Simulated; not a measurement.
# Ca3SiO: properties at the relaxed cell, part 2 of 4

The task, for Ca3SiO: fit an equation of state.

DFT PBE, scalar-relativistic, plane waves, PAW. The steps go on from the part before.

**3. Volume × 1.03**

Input file input.yaml:

```yaml
crystal:
  lattice:
    - [-3.3659552552, 4.7605786431, 3.3800323591]
    - [3.3659552552, -4.7605786431, 3.3800323591]
    - [3.3659552552, 4.7605786431, -3.3800323591]
  atoms:
    - { symbol: Ca, position: [0.7068607062, 0.4568607062, 0.25] }
    - { symbol: Ca, position: [0.2931392938, 0.5431392938, 0.75] }
    - { symbol: Ca, position: [0.7720635098, 0.0, 0.2720635098] }
    - { symbol: Ca, position: [0.2279364902, 0.5, 0.2279364902] }
    - { symbol: Ca, position: [0.2279364902, 0.0, 0.7279364902] }
    - { symbol: Ca, position: [0.7720635098, 0.5, 0.7720635098] }
    - { symbol: Si, position: [0.7512576942, 0.0012576942, 0.75] }
    - { symbol: Si, position: [0.2487423058, 0.9987423058, 0.25] }
    - { symbol: O, position: [0.0, 0.5, 0.5] }
    - { symbol: O, position: [0.5, 0.5, 0.0] }
basis:
  ecutwfc: 420
kpoints:
  mp_grid: { grid: [8, 8, 8] }
hamiltonian:
  xc: pbe
scf:
  occupations: { method: gaussian, width: 0.01 }
output:
  forces: true
  stress: true
  eigenvalues: true
relax:
  adjacent_minimum: "off"
  f_tol: 0.01
  max_steps: 30
  cell: { stress_tol: 0.1, fix: [volume] }
```

Run with:

```console
dft run input.yaml --threads 2 --pin off --max-ram 5120MiB --backend cpu --events-out ev --progress --plain --runs-dir out
```

The program printed:

```text
Warning: RAYON_NUM_THREADS=2 ignored (pool sized by the plan → 2); use --threads N
Engine: dft, aarch64-unknown-linux-gnu
Pseudopotentials: kind: paw
Pseudopotential: Ca, paw, valence charge 10, recommended cutoff 420 eV (normal), Ca.paw
Pseudopotential: Si, paw, valence charge 4, recommended cutoff 420 eV (normal), Si.paw
Pseudopotential: O, paw, valence charge 6, recommended cutoff 420 eV (normal), O.paw
Functional definition: PBE
  parameter kappa = 0.804
  parameter beta = 0.06672455060314922
  exchange = pbe_x(kappa = kappa, mu = beta*pi^2/3)
  correlation = pbe_c(beta = beta)
Crystal: 10 atoms, lattice volume = 216.645 Å³
Basis set: ecut = 420 eV, 4279 PW (Γ), exchange–correlation on 96×96×96 points (8 copies of the dense FFT grid, shifted against one another)
Bands: 50, of which v1, the nominal top of the filled ones, is band 40 counted from 1 (39 counted from 0)
Symmetry: 8 space group operations
Space group: Imma (ITA 74), of the structure as read, at distance tolerance 6.0e-5 Å
k-points: 95 of 512
Non-local potential: Ca, projectors of the file, l = 0: 3, l = 1: 2, l = 2: 2
Non-local potential: Si, projectors of the file, l = 0: 2, l = 1: 2, l = 2: 2
Non-local potential: O, projectors of the file, l = 0: 2, l = 1: 2, l = 2: 1
PAW form: soft (Blöchl's): semilocal exchange-correlation on the pseudo side does not see the compensation charge
PAW one-centre angular grid: Ca, 110 points (default); XC on 64 Gauss nodes
PAW one-centre angular grid: Si, 110 points (default); XC on 64 Gauss nodes
PAW one-centre angular grid: O, 110 points (default); XC on 64 Gauss nodes
Initial density: superposition of atomic densities (neutral atoms: chi_scale 0, normalization atom), corrected by the library's trained network
Initial wavefunctions: pseudopotential atomic-orbital guess
Functional: x = pbe(κ = 0.804, μ = 0.2195149727645171), c = pbe(β = 0.06672455060314922)
SCF iter   1: F=—  HF=-13317.423045 eV  |F-HF|=—  |Δ(HF+E_count)|=         —  Δρ=9.24e-4  dr2=2.32e-3  ethr=1.77e-3  ⟨swp⟩=11.4  Hψ=24668  notcnv=0  defer=8
preconditioner: auto → Resta (q_TF=auto, 2.311 Å⁻¹)  ε∞=6.9  [insulator: Δε(μ)=0.171 eV  Ē_g=5.480 eV  σ=0.010 eV  W_gap=1.00  n_scr=58 (ndim 8)  ℏωp=13.3 eV  f_vac=0.000  D(μ)=0.00/eV (n_scr^D=0)  ε∞_Penn≈6.9]
SCF iter   2: F=—  HF=-13317.427098 eV  |F-HF|=—  |Δ(HF+E_count)|=   4.05e-3  Δρ=5.41e-4  dr2=6.21e-4  ethr=2.90e-6  ⟨swp⟩=3.0  Hψ=12422  notcnv=0  defer=338
SCF iter   3: F=—  HF=-13317.427434 eV  |F-HF|=—  |Δ(HF+E_count)|=   3.36e-4  Δρ=2.10e-4  dr2=1.16e-4  ethr=7.76e-7  ⟨swp⟩=2.0  Hψ=5760  notcnv=0  defer=338
SCF iter   4: F=—  HF=-13317.427489 eV  |F-HF|=—  |Δ(HF+E_count)|=   5.58e-5  Δρ=6.11e-5  dr2=9.42e-6  ethr=1.45e-7  ⟨swp⟩=2.0  Hψ=5742  notcnv=0  defer=338
SCF iter   5: F=—  HF=-13317.427305 eV  |F-HF|=—  |Δ(HF+E_count)|=   1.84e-4  Δρ=3.98e-5  dr2=3.62e-6  ethr=1.18e-8  ⟨swp⟩=2.0  Hψ=5932  notcnv=0  defer=338
SCF iter   6: F=-13317.427304 eV  HF=-13317.427304 eV  |F-HF|=3.01e-8  |Δ(HF+E_count)|=   5.53e-7  Δρ=6.52e-6  dr2=7.17e-8  ethr=1.25e-10  ⟨swp⟩=9.5  Hψ=21857  notcnv=0
SCF 1 converged in 6 iterations: F = -13317.427304 eV  dr2 = 7.17e-8
relax step   1: F+E_penalty+E_count = -13317.42730440 eV  Δ(F+E_penalty+E_count) = +0.000e0 eV  max|allowed force component| = 8.285e-3 eV/Å  Δτ_max = 0.0000 Å  P = -1.653 GPa  Ω = 216.645 Å³  fix = [volume]  reactions: volume -1.653 GPa  (6 SCF iters, dr2 threshold 1.00e-7 eV, accepted)
Initial density: handed on by an earlier stage of this run
Initial wavefunctions: pseudopotential atomic-orbital guess (no wavefunctions were taken with the density)
iter 1 solved again at ethr=5.59e-7 eV; its pass at ethr=3.10e-3 eV (dr2=4.47e-4 eV) is discarded
SCF iter   1: F=—  HF=-13317.427490 eV  |F-HF|=—  |Δ(HF+E_count)|=         —  Δρ=6.59e-6  dr2=7.72e-8  ethr=5.59e-7  ⟨swp⟩=4.1  Hψ=36533  notcnv=0
eigensolver tolerance schedule: the retry pair's looser diagonalisation over-reported the residual by 5789.36 of it (diagonalisation noise at an unbounded share of the residual, at the tolerance the schedule requests for it); recorded, not acted on — ethr = c·dr2/N_el stays at c = 1.0e-1
preconditioner: auto → Resta (q_TF=auto, 2.311 Å⁻¹)  ε∞=6.9  [insulator: Δε(μ)=0.171 eV  Ē_g=5.487 eV  σ=0.010 eV  W_gap=1.00  n_scr=58 (ndim 8)  ℏωp=13.3 eV  f_vac=0.000  D(μ)=0.00/eV (n_scr^D=0)  ε∞_Penn≈6.9]
SCF iter   2: F=—  HF=-13317.427304 eV  |F-HF|=—  |Δ(HF+E_count)|=   1.85e-4  Δρ=3.89e-6  dr2=3.09e-8  ethr=9.66e-11  ⟨swp⟩=2.8  Hψ=9103  notcnv=0
SCF iter   3: F=—  HF=-13317.427304 eV  |F-HF|=—  |Δ(HF+E_count)|=   1.89e-8  Δρ=2.07e-6  dr2=9.14e-9  ethr=3.86e-11  ⟨swp⟩=2.0  Hψ=6268  notcnv=0
SCF iter   4: F=—  HF=-13317.427304 eV  |F-HF|=—  |Δ(HF+E_count)|=   1.10e-9  Δρ=6.68e-7  dr2=7.34e-10  ethr=1.14e-11  ⟨swp⟩=2.0  Hψ=5817  notcnv=0
SCF iter   5: F=-13317.427304 eV  HF=-13317.427304 eV  |F-HF|=1.09e-11  |Δ(HF+E_count)|=  1.46e-11  Δρ=2.93e-7  dr2=1.88e-10  ethr=1.00e-12  ⟨swp⟩=4.2  Hψ=14061  notcnv=0
SCF 2 converged in 5 iterations: F = -13317.427304 eV  dr2 = 1.88e-10
relax step   2: F+E_penalty+E_count = -13317.42730442 eV  Δ(F+E_penalty+E_count) = -1.343e-8 eV  max|allowed force component| = 8.278e-3 eV/Å  Δτ_max = 0.0000 Å  P = -1.654 GPa  Ω = 216.645 Å³  fix = [volume]  reactions: volume -1.654 GPa  stress off target by 2.73e-2 GPa on what of the cell is left free  SCF on the basis re-selected at this cell (its energy is not comparable with the rows above)  (5 SCF iters)
basis re-selected at this cell: Δ(F+E_penalty+E_count) = -1.343e-8 eV, ΔP = -0.000 GPa vs the last step (what re-selecting the basis moved, of the pressure what is left beyond the Pulay correction that the steps carried, after the strain that the cell walked since its last selection, with what the two solves' SCF thresholds leave and, on support functions, any second-order correction that the steps lacked; it is no measure of the basis error at this ecutwfc). This SCF's stress stands 2.73e-2 GPa from its target on what of the cell is left free (relax.cell.stress_tol is 1.00e-1 GPa) and its largest allowed force component is 8.28e-3 eV/Å (relax.f_tol is 1.00e-2 eV/Å): within both
SCF converged after 5 iterations
Free energy (F): -13317.427304 eV
Harris-Foulkes:  -13317.427304 eV  (|F-HF|=1.09e-11)
Internal energy: -13317.427304 eV  (E = F + TS)
E sigma→0 (E₀):  -13317.427304 eV
Fermi energy:    8.102742 eV
--- Per-component energies (eV) ---
  E_band       = -824.220135
  E_kinetic    = 2099.592688
  E_local      = -5590.731676  (includes V_loc(G=0)·N_el)
  E_nonlocal   = 527.800880
  E_hartree    = 1957.235970
  E_xc         = -1084.194574
  E_vxc        = -1312.773151  (∫ρ·V_xc dr)
  E_paw        = -6490.866771  (= ΣΔE_a)
  E_vpaw       = -462.585916  (= ΣTr[D̂ρ^β])
  E_aug_tail   = 0.004832  (compensation charges beyond the density's cutoff)
  E_ewald      = -4736.268653
  E_smearing   = -0.000000  (= −TS)
  E_closure    = -0.000000  (closes the sum)
  Σ components = -13317.427304   (vs F -13317.427304, Δ=0.00e0)
--- Forces (eV/Å), atoms counted from 1 ---
  atom   1  Ca    -0.00000000     0.00000000    -0.00811612
  atom   2  Ca     0.00000000     0.00000000     0.00811612
  atom   3  Ca     0.00000000     0.00827847     0.00000000
  atom   4  Ca    -0.00000000    -0.00827847    -0.00000000
  atom   5  Ca    -0.00000000    -0.00827847    -0.00000000
  atom   6  Ca     0.00000000     0.00827847     0.00000000
  atom   7  Si     0.00000000     0.00000000     0.00493059
  atom   8  Si    -0.00000000     0.00000000    -0.00493059
  atom   9  O      0.00000000     0.00000000    -0.00000000
  atom  10  O      0.00000000     0.00000000     0.00000000
  max |Σ_I F_I| component: 8.67e-19 eV/Å
--- Stress (GPa, compression-positive) ---
       -1.661553       0.000000      -0.000000
        0.000000      -1.626232      -0.000000
       -0.000000      -0.000000      -1.672855
  P = ⅓ Tr σ = -1.6535 GPa (-16.535 kbar)
--- Band table (eV; the first three rows and the last of 95) ---
  k-point 0: bands = ["-33.1943", "-33.1363", "-33.1323", "-33.1210", "-33.1048", "-33.0961", "-15.0366", "-14.4268", "-14.4075", "-14.4010", "-14.3586", "-14.3562", "-14.3515", "-14.1553", "-14.1504", "-14.1368", "-14.0398", "-14.0272", "-14.0238", "-14.0213", "-14.0146", "-14.0144", "-14.0086", "-14.0049", "-10.6971", "-9.7165", "0.8287", "1.6831", "2.8326", "2.8588", "2.8657", "4.0231", "4.0335", "4.0448", "6.6537", "6.6619", "6.6683", "7.9726", "8.0061", "8.0173", "8.1882", "8.1908", "9.0241", "9.0586", "9.1138", "9.1888", "9.1915", "9.2191", "9.8265", "11.0103"]
  k-point 1: bands = ["-33.1918", "-33.1351", "-33.1338", "-33.1209", "-33.1060", "-33.0972", "-15.0107", "-14.4182", "-14.4131", "-14.3943", "-14.3522", "-14.3469", "-14.3457", "-14.1581", "-14.1485", "-14.1423", "-14.0597", "-14.0337", "-14.0321", "-14.0315", "-14.0229", "-14.0161", "-14.0157", "-14.0102", "-10.6525", "-9.7491", "0.8753", "1.6804", "2.8754", "2.8955", "2.9035", "3.9760", "3.9933", "4.0008", "6.5680", "6.6357", "6.6449", "7.5495", "7.6012", "7.6153", "8.5845", "8.6113", "9.1360", "9.1869", "9.2575", "9.3023", "9.3410", "9.3432", "10.2140", "10.9567"]
  k-point 2: bands = ["-33.1848", "-33.1397", "-33.1317", "-33.1191", "-33.1094", "-33.1002", "-14.9359", "-14.4669", "-14.3746", "-14.3656", "-14.3355", "-14.3271", "-14.3208", "-14.1742", "-14.1583", "-14.1356", "-14.1296", "-14.0719", "-14.0652", "-14.0484", "-14.0261", "-14.0222", "-14.0182", "-14.0152", "-10.5301", "-9.8433", "1.0060", "1.6509", "2.9980", "3.0079", "3.0200", "3.8385", "3.8500", "3.9017", "6.3584", "6.6031", "6.6137", "6.9117", "7.1972", "7.2144", "8.9346", "8.9946", "9.4147", "9.5388", "9.5863", "9.6096", "9.6448", "9.6748", "10.8093", "10.8366"]
  k-point 94: bands = ["-33.1669", "-33.1370", "-33.1329", "-33.1222", "-33.1221", "-33.1042", "-14.7602", "-14.4157", "-14.3639", "-14.3590", "-14.3273", "-14.2440", "-14.2074", "-14.1932", "-14.1864", "-14.1789", "-14.1731", "-14.1713", "-14.1688", "-14.1589", "-14.0647", "-14.0552", "-14.0264", "-14.0086", "-10.3232", "-9.9903", "1.3016", "1.6807", "2.8915", "2.9330", "3.2786", "3.7978", "3.9271", "3.9413", "5.1511", "6.0359", "6.0603", "7.2202", "7.2205", "7.2427", "9.2775", "9.5106", "9.5678", "9.9441", "10.1114", "10.2039", "10.6482", "10.7148", "10.8822", "11.0042"]
--- Relaxed structure (1 steps of the walk, 1 accepted, 1 SCFs on fresh bases) ---
  F+E_penalty+E_count = -13317.42730442 eV   max|allowed force component| = 8.278e-3 eV/Å   (the final SCF, on the basis selected at the relaxed cell)
  cell:  # Å, volume = 216.6451 Å³
    - [-3.3659552552, 4.7605786431, 3.3800323591]
    - [3.3659552552, -4.7605786431, 3.3800323591]
    - [3.3659552552, 4.7605786431, -3.3800323591]
  atoms:
    - { symbol: Ca, position: [0.7068607062, 0.45686070620000013, 0.24999999999999997] }
    - { symbol: Ca, position: [0.29313929379999987, 0.5431392937999999, 0.7499999999999999] }
    - { symbol: Ca, position: [0.7720635097999999, 5.551115123125783e-17, 0.27206350979999994] }
    - { symbol: Ca, position: [0.2279364902, 0.5, 0.22793649019999998] }
    - { symbol: Ca, position: [0.2279364901999999, -2.7755575615628914e-17, 0.7279364901999998] }
    - { symbol: Ca, position: [0.7720635097999999, 0.5, 0.7720635097999999] }
    - { symbol: Si, position: [0.7512576941999999, 0.0012576942000000633, 0.75] }
    - { symbol: Si, position: [0.2487423058000002, 0.9987423058, 0.24999999999999997] }
    - { symbol: O, position: [0.0, 0.49999999999999994, 0.49999999999999994] }
    - { symbol: O, position: [0.5, 0.5, 0.0] }
```

Wall time 62 s (2 threads of Arm Neoverse V1, shared host); peak memory 0.97 GiB.

The steps of the relaxation:

```csv
step,energy from step 1 (eV/cell),largest force component (eV/Å),pressure (GPa),volume (Å³)
1,0.0000,0.0083,-1.65,216.65
2,0.0000,0.0083,-1.65,216.65
```

Step 1 is the start. Step 2 repeats the geometry before it on a plane-wave basis chosen anew for that cell, so its energy need not be comparable with the rows above.

Lengths and angles in the start's conventional setting:

|  | before | after | change |
| --- | --- | --- | --- |
| a (Å) | 6.732 | 6.732 | 0.0 % |
| b (Å) | 9.521 | 9.521 | 0.0 % |
| c (Å) | 6.760 | 6.760 | 0.0 % |
| volume (Å³/atom) | 21.66 | 21.66 | 0.0 % |
| shortest distance (Å) | 2.394 | 2.394 | 0.0 % |
| space group (0.01 Å) | Imma | Imma | same |

The run keeps the 8 symmetry operations of the start, so it could not have lowered the symmetry.

(Part 2 of 4 ends here.)
